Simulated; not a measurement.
# Ga2AsP(001) (R3m bulk, slab 10 Å thick) with one adsorbed SiH3 per surface cell: relaxation and tunnelling images, part 3 of 4

The task: relax Ga2AsP(001) (R3m bulk, slab 10 Å thick) with one adsorbed SiH3 per surface cell and compute the vacuum tail of its states by energy, as an STM tip samples it, and see how charge moves on adsorption.

DFT LDA, scalar-relativistic, plane waves, PAW. The steps go on from the part before.

## (4) Slab and adsorbate together, for the difference

File input.yaml:

```yaml
crystal:
  lattice:
    - [3.93021888, 0.0, 0.0]
    - [-1.96510944, 3.40366939, 0.0]
    - [0.0, 0.0, 29.3718891391]
  atoms:
    - { symbol: Ga, position: [0.6666666665, 0.3333333335, 0.3064154286], spin: 0.12 }
    - { symbol: P, position: [0.0, 0.0, 0.332110755] }
    - { symbol: Ga, position: [0.0, 0.0, 0.4124221723] }
    - { symbol: As, position: [0.3333333335, 0.6666666669, 0.4414089356] }
    - { symbol: Ga, position: [0.3333333335, 0.6666666669, 0.5248238821] }
    - { symbol: P, position: [0.6666666665, 0.3333333335, 0.5490491215] }
    - { symbol: Ga, position: [0.6666666665, 0.3333333335, 0.6293342466] }
    - { symbol: As, position: [0.0, 0.0, 0.6628999153] }
    - { symbol: Si, position: [0.3333333335, 0.6666666669, 0.7305494799] }
    - { symbol: H, position: [0.9586349862, 0.3386776009, 0.7496484733] }
    - { symbol: H, position: [0.6613223992, 0.6199573859, 0.7496484733] }
    - { symbol: H, position: [0.3800426142, 0.0413650135, 0.7496484733] }
basis:
  ecutwfc: 600.0
  fft_grid_basis: typed
kpoints:
  mp_grid: { grid: [9, 9, 1] }
hamiltonian:
  xc: lda
  pseudopotentials: { kind: paw }
scf:
  occupations: { method: gaussian, width: 0.05 }
output:
  forces: true
  eigenvalues: true
  populations: true
  write_density: true
  volumetric_format: npy
  bader: true
efield:
  axis: 3
  dipole_correction: true
  ramp_width: 0.04
magnetization:
  spin_polarized: true
checkpoint:
  read: start.run
  write: ck
  compress: false
  write_wavefunctions: false
  write_every: 100000
```

On the command line:

```console
> dft run input.yaml --threads 4 --pin off --max-ram 8847MiB --backend cpu --events-out ev --progress --plain --runs-dir out
```

The log of the run:

```text
Warning: checkpoint.read: spin seed differs: saved bbc2b049adab…, current 6fec1a588371…; the loaded state replaces the seed-built initial guess (but the starting_ns of a DFT+U solve that opens without the state's occupation matrices), so the run may converge into the producing seed's basin, or, where the symmetry group that follows from this deck's starting moments and starting_ns does not hold the saved magnetisation, lose that magnetisation at its first build. Where atoms have moved since the state was saved, this difference can also decide whether moments are moved with them. A self-consistent run of this deck without the state starts from its starting moments and, under a DFT+U term, its starting_ns
Warning: RAYON_NUM_THREADS=4 ignored (pool sized by the plan → 4); use --threads N
Engine: dft, x86_64-unknown-linux-gnu
Pseudopotentials: kind: paw
Pseudopotential: Ga, paw, valence charge 13, recommended cutoff 420 eV (normal), Ga.paw
Pseudopotential: P, paw, valence charge 5, recommended cutoff 420 eV (normal), P.paw
Pseudopotential: As, paw, valence charge 15, recommended cutoff 420 eV (normal), As.paw
Pseudopotential: Si, paw, valence charge 4, recommended cutoff 420 eV (normal), Si.paw
Pseudopotential: H, paw, valence charge 1, recommended cutoff 420 eV (normal), H.paw
Functional definition: SPW92
  exchange = slater_x
  correlation = pw_c
Crystal: 12 atoms, lattice volume = 392.913 Å³
Basis set: ecut = 600 eV, 13119 PW (Γ)
Bands: 62, of which v1, the nominal top of the filled ones, is band 50 counted from 1 (49 counted from 0)
Symmetry: 3 space group operations
k-points: 15 of 81 (time reversal used)
Non-local potential: Ga, projectors of the file, l = 0: 2, l = 1: 2, l = 2: 3, l = 3: 1
Non-local potential: P, projectors of the file, l = 0: 2, l = 1: 2, l = 2: 2
Non-local potential: As, projectors of the file, l = 0: 2, l = 1: 2, l = 2: 3, l = 3: 1
Non-local potential: Si, projectors of the file, l = 0: 2, l = 1: 2, l = 2: 2
Non-local potential: H, projectors of the file, l = 0: 2, l = 1: 1
PAW form: soft (Blöchl's): semilocal exchange-correlation on the pseudo side does not see the compensation charge
PAW frozen core: Ga, regenerated for the run's functional, and the local potential with it (the file was generated under x = pbe(κ = 0.804, μ = 0.2195149727645171), c = pbe(β = 0.06672455060314922))
PAW frozen core: P, regenerated for the run's functional, and the local potential with it (the file was generated under x = pbe(κ = 0.804, μ = 0.2195149727645171), c = pbe(β = 0.06672455060314922))
PAW frozen core: As, regenerated for the run's functional, and the local potential with it (the file was generated under x = pbe(κ = 0.804, μ = 0.2195149727645171), c = pbe(β = 0.06672455060314922))
PAW frozen core: Si, regenerated for the run's functional, and the local potential with it (the file was generated under x = pbe(κ = 0.804, μ = 0.2195149727645171), c = pbe(β = 0.06672455060314922))
PAW one-centre angular grid: Ga, 590 points (default); XC on 64 Gauss nodes
PAW one-centre angular grid: P, 110 points (default); XC on 64 Gauss nodes
PAW one-centre angular grid: As, 590 points (default); XC on 64 Gauss nodes
PAW one-centre angular grid: Si, 110 points (default); XC on 64 Gauss nodes
PAW one-centre angular grid: H, 110 points (default); XC on 64 Gauss nodes
Initial density: read from a saved state, or passed on in memory by an earlier SCF of this step, an earlier step, the calling program or the single point that the run made first
Starting moments: Σ|m| = 0.12 μB on 1 of 12 sites; this step starts from the density that it was given
Initial wavefunctions: pseudopotential atomic-orbital guess
Functional: x = slater, c = lda
iter 1 solved again at ethr=1.10e-6 eV; its pass at ethr=3.10e-3 eV (dr2=1.09e-3 eV) is discarded
SCF iter   1: F=—  HF=-26482.279872 eV  |F-HF|=—  |Δ(HF+E_count)|=         —  Δρ=1.26e-6 (↑1.24e-6 ↓1.26e-6)  dr2=3.03e-8  dr2_m=5.83e-11  M=0.570 μB ∫|m|=0.634 μB  β_m=1.20  ethr=1.10e-6  p=-0.065 e·Å  D=-2.97e-2 V/Å  ΔV_dip=0.87 eV  dr2_dipole=2.53e-9  V_vac-E_F(+/−)=4.87/4.00 eV  ⟨swp⟩=4.0  Hψ=13677  notcnv=0
efield: sawtooth ramp at fractional position 0.9800 (handed on by an earlier solve), width 0.0400; the density the first Hamiltonian is built on has a dipole p = -0.065 e·Å; the dipole correction subtracts the counter field D = -2.97e-2 V/Å, which shifts the + side's vacuum level by +0.87 eV against the − side's; the planar-averaged density in the ramp window peaks in size at 4.3e-7 e/Å³
eigensolver tolerance schedule: the retry pair's looser diagonalisation over-reported the residual by 35861.29 of it (diagonalisation noise at an unbounded share of the residual, at the tolerance the schedule requests for it); recorded, not acted on — ethr = c·dr2/N_el stays at c = 1.0e-1
preconditioner: auto → LDOS  [metal: Δε(μ)=0.050 eV  Ē_g=13.594 eV  σ=0.050 eV  W_gap=0.46  n_scr=86 (ndim 8)  ℏωp=16.7 eV  f_vac=0.459  D(μ)=3.91/eV (n_scr^D=12)]
spin=Collinear: LDOS preconditioning applied to the charge; magnetization (m = ρ↑ − ρ↓) channel mixes plain (no charge-response kernel on spin).
SCF iter   2: F=—  HF=-26482.279928 eV  |F-HF|=—  |Δ(HF+E_count)|=   5.59e-5  Δρ=6.16e-7 (↑6.12e-7 ↓6.16e-7)  dr2=1.30e-8  dr2_m=2.85e-11  M=0.570 μB ∫|m|=0.634 μB  β_m=0.25  ethr=3.06e-11  p=-0.065 e·Å  D=-2.97e-2 V/Å  ΔV_dip=0.87 eV  dr2_dipole=2.93e-9  V_vac-E_F(+/−)=4.87/4.00 eV  ⟨swp⟩=12.7  Hψ=10238  notcnv=0
density mixer auto → msr1: a metal under ldos (density of states about μ 0.42 of a free-electron gas's, 86 screened modes)
SCF iter   3: F=-26482.279928 eV  HF=-26482.279928 eV  |F-HF|=1.00e-8  |Δ(HF+E_count)|=   1.41e-9  Δρ=4.29e-7 (↑4.17e-7 ↓4.29e-7)  dr2=9.22e-9  dr2_m=2.59e-11  M=0.570 μB ∫|m|=0.634 μB  ethr=1.31e-11  p=-0.065 e·Å  D=-2.97e-2 V/Å  ΔV_dip=0.87 eV  dr2_dipole=1.88e-9  V_vac-E_F(+/−)=4.87/4.00 eV  ⟨swp⟩=2.0  Hψ=4607  notcnv=0
SCF 1 converged in 3 iterations: F = -26482.279928 eV  dr2 = 9.22e-9
SCF converged after 3 iterations
Magnetization: 0.5705 μB (49.7852 up, 49.2148 down)
Absolute magnetization: 0.6232 μB (∫|ρ↑−ρ↓|, with the PAW one-centre terms)
Spin contamination: 0.0422 ħ² per cell (⟨S²⟩ above its minimum at these occupations)
Per-site moments (μB) at R_I (Å): [(0.11179994202512643, 0.9864250918814814), (0.06099522364454623, 0.9730454437850844), (0.012709961301569938, 0.9730454437850844), (0.017068240234297375, 0.9997274824699931), (0.003606333921890274, 0.9809492967770349), (0.0036776062345362345, 0.9727268900068408), (-0.0018476869567688422, 0.9727268900068408), (-0.00037813961902274614, 1.0205392432878544), (-0.0011500946971937384, 0.6183008669327898), (-0.0003239002459610864, 0.6183008669327898), (-0.000323900245961035, 0.6183008669327898), (-0.00032390024596107964, 0.61830086693279)]
Free energy (F): -26482.279928 eV
Harris-Foulkes:  -26482.279928 eV  (|F-HF|=1.00e-8)
Internal energy: -26482.275038 eV  (E = F + TS)
E sigma→0 (E₀):  -26482.277483 eV
Entropy (-TS):   -0.004890 eV (-0.408 meV/atom)
Fermi energy:    1.634071 eV
Dipole field:    D = -0.029673 V/Å  (p = -0.064431 e·Å, saw-weighted, corrected)
Work function:   Φ+ = 4.8687 eV   Φ− = 3.9972 eV
Levels:          The Fermi level and band energies are counted from a zero that moves with the ramp; work functions are not
--- Per-component energies (eV) ---
  E_band       = -1375.499975
  E_kinetic    = 890.923560
  E_local      = -104085.082334  (includes V_loc(G=0)·N_el)
  E_nonlocal   = 476.307181
  E_hartree    = 51577.859499
  E_xc         = -635.166859
  E_vxc        = -594.734069  (∫ρ·V_xc dr)
  E_paw        = -12724.032240  (= ΣΔE_a)
  E_vpaw       = -1219.519808  (= ΣTr[D̂ρ^β])
  E_aug_tail   = -0.000153  (compensation charges beyond the density's cutoff)
  E_efield     = 0.000956  (sawtooth field / dipole correction)
  E_vefield    = 0.865195  (∫n·V_field dr)
  E_ewald      = 38005.531940
  E_core_change = 11.383413  (= ΣΔE_core)
  E_smearing   = -0.004890  (= −TS)
  E_closure    = -0.000000  (closes the sum)
  Σ components = -26482.279928   (vs F -26482.279928, Δ=0.00e0)
--- Forces (eV/Å), atoms counted from 1 ---
  atom   1  Ga     0.00000000     0.00000000     0.48326817
  atom   2  P     -0.00000000    -0.00000000    -0.46750842
  atom   3  Ga    -0.00000000     0.00000000     0.21517365
  atom   4  As    -0.00000000    -0.00000000    -0.22903444
  atom   5  Ga    -0.00000000     0.00000000    -0.00021705
  atom   6  P      0.00000000    -0.00000000     0.00006808
  atom   7  Ga    -0.00000000     0.00000000    -0.00029402
  atom   8  As     0.00000000     0.00000000    -0.00011188
  atom   9  Si     0.00000000     0.00000000    -0.00089065
  atom  10  H      0.00013965    -0.00015291    -0.00017769
  atom  11  H      0.00006259     0.00019740    -0.00017769
  atom  12  H     -0.00020225    -0.00004449    -0.00017769
  max |Σ_I F_I| component: 7.96e-5 eV/Å
--- Band table (eV; the first three rows and the last of 30) ---
  k-point 0 ↑: bands = ["-34.0891", "-34.0854", "-34.0854", "-34.0753", "-34.0753", "-33.7618", "-33.7618", "-33.7542", "-33.7523", "-33.7523", "-13.8373", "-13.8106", "-13.7765", "-13.7610", "-13.7610", "-13.7455", "-13.7455", "-13.7181", "-13.7181", "-13.6969", "-13.6969", "-13.6732", "-13.6732", "-13.6557", "-13.6557", "-13.3860", "-13.3279", "-13.3279", "-13.2663", "-13.2663", "-11.4805", "-10.9925", "-10.5130", "-9.9510", "-8.1412", "-5.1306", "-3.8710", "-1.9745", "-0.4849", "-0.4849", "-0.3158", "-0.1384", "-0.1384", "0.0510", "0.0510", "0.8600", "0.8600", "1.2785", "1.2786", "1.2786", "2.1345", "2.3555", "2.3892", "3.1871", "4.3676", "4.8689", "4.8689", "5.1716", "5.1716", "5.3464", "5.5370", "5.5370"]
  k-point 1 ↑: bands = ["-34.0890", "-34.0854", "-34.0853", "-34.0754", "-34.0752", "-33.7618", "-33.7617", "-33.7541", "-33.7523", "-33.7522", "-13.8388", "-13.8135", "-13.7763", "-13.7623", "-13.7593", "-13.7479", "-13.7420", "-13.7198", "-13.7148", "-13.6982", "-13.6945", "-13.6755", "-13.6725", "-13.6572", "-13.6546", "-13.3845", "-13.3335", "-13.3249", "-13.2684", "-13.2658", "-11.3477", "-10.8592", "-10.3909", "-9.8372", "-8.0202", "-5.0805", "-3.8647", "-2.1171", "-1.1355", "-1.0732", "-0.8351", "-0.7231", "-0.5357", "-0.3805", "-0.1631", "-0.1237", "0.4513", "0.6722", "1.1089", "1.8043", "2.6874", "3.0401", "3.1607", "3.8138", "4.0951", "4.7563", "5.0787", "5.1361", "5.4043", "5.4866", "5.5430", "5.6969"]
  k-point 2 ↑: bands = ["-34.0887", "-34.0855", "-34.0851", "-34.0754", "-34.0749", "-33.7619", "-33.7614", "-33.7538", "-33.7523", "-33.7519", "-13.8457", "-13.8231", "-13.7846", "-13.7636", "-13.7558", "-13.7447", "-13.7340", "-13.7214", "-13.7075", "-13.7013", "-13.6872", "-13.6807", "-13.6699", "-13.6607", "-13.6509", "-13.3861", "-13.3423", "-13.3179", "-13.2731", "-13.2639", "-10.9654", "-10.4751", "-10.0436", "-9.5190", "-7.6764", "-5.0438", "-4.0707", "-3.0692", "-2.5073", "-2.2922", "-1.8605", "-1.4615", "-1.1067", "-0.8964", "-0.8604", "-0.6000", "0.2180", "0.2596", "0.7299", "1.6277", "2.3224", "3.2242", "3.4543", "3.8100", "4.5132", "4.7678", "5.3626", "5.6558", "5.7949", "5.9493", "6.1423", "6.3024"]
  k-point 14 ↓: bands = ["-34.0841", "-34.0807", "-34.0803", "-34.0699", "-34.0699", "-33.7618", "-33.7616", "-33.7533", "-33.7522", "-33.7522", "-13.8377", "-13.8278", "-13.8137", "-13.7235", "-13.7195", "-13.7055", "-13.7045", "-13.7042", "-13.6847", "-13.6741", "-13.6714", "-13.6554", "-13.6552", "-13.6446", "-13.6426", "-13.4050", "-13.3381", "-13.3152", "-13.2701", "-13.2693", "-9.2789", "-8.9155", "-8.7655", "-8.6953", "-6.5570", "-5.4987", "-5.4132", "-5.3547", "-5.1429", "-3.8427", "-3.2570", "-2.8974", "-2.7988", "-2.6421", "-2.4288", "-1.3808", "-1.1219", "-1.0596", "0.6321", "1.9357", "1.9683", "4.0172", "4.0656", "4.1121", "5.6537", "5.8013", "5.9728", "6.5928", "6.6908", "7.5218", "7.6395", "7.6906"]
--- Löwdin populations: 12 sites ---
  site symbol       q [e]    m [muB]
     0     Ga     12.9730     0.4145
     1      P      4.9409     0.0795
     2     Ga     12.9842     0.0323
     3     As     14.9865     0.0348
     4     Ga     12.9765     0.0097
     5      P      4.9481     0.0066
     6     Ga     12.9753    -0.0058
     7     As     15.0810     0.0003
     8     Si      3.6680    -0.0128
     9      H      1.0522    -0.0004
    10      H      1.0522    -0.0004
    11      H      1.0522    -0.0004
  spilling = 0.003130 (of n_electrons = 99.000000)
--- Bader charges: 12 sites ---
  site symbol  charge [e]  shift [e]    m [muB]
     0     Ga      0.5480     0.0000     0.3438
     1      P     -0.7195     0.0001     0.1591
     2     Ga      0.6263     0.0009     0.0327
     3     As     -0.6019     0.0010     0.0383
     4     Ga      0.7129     0.0004     0.0083
     5      P     -0.7304     0.0005     0.0076
     6     Ga      0.5918     0.0002    -0.0037
     7     As     -0.5618     0.0001    -0.0027
     8     Si      1.9062     0.0130    -0.0095
     9      H     -0.5905     0.0043    -0.0011
    10      H     -0.5905     0.0043    -0.0011
    11      H     -0.5905     0.0043    -0.0011
  estimated error of the sums over rays = 4.0e-4 e
```

It took 42 s on 4 threads of Intel Xeon 6975P-C (Granite Rapids), shared host; peak memory 1.9 GiB.

From the log: work function 4.87 eV (top face), 4.00 eV (bottom face); dipole along +c -0.064 e·Å per cell.

[end of part 3 of 4]
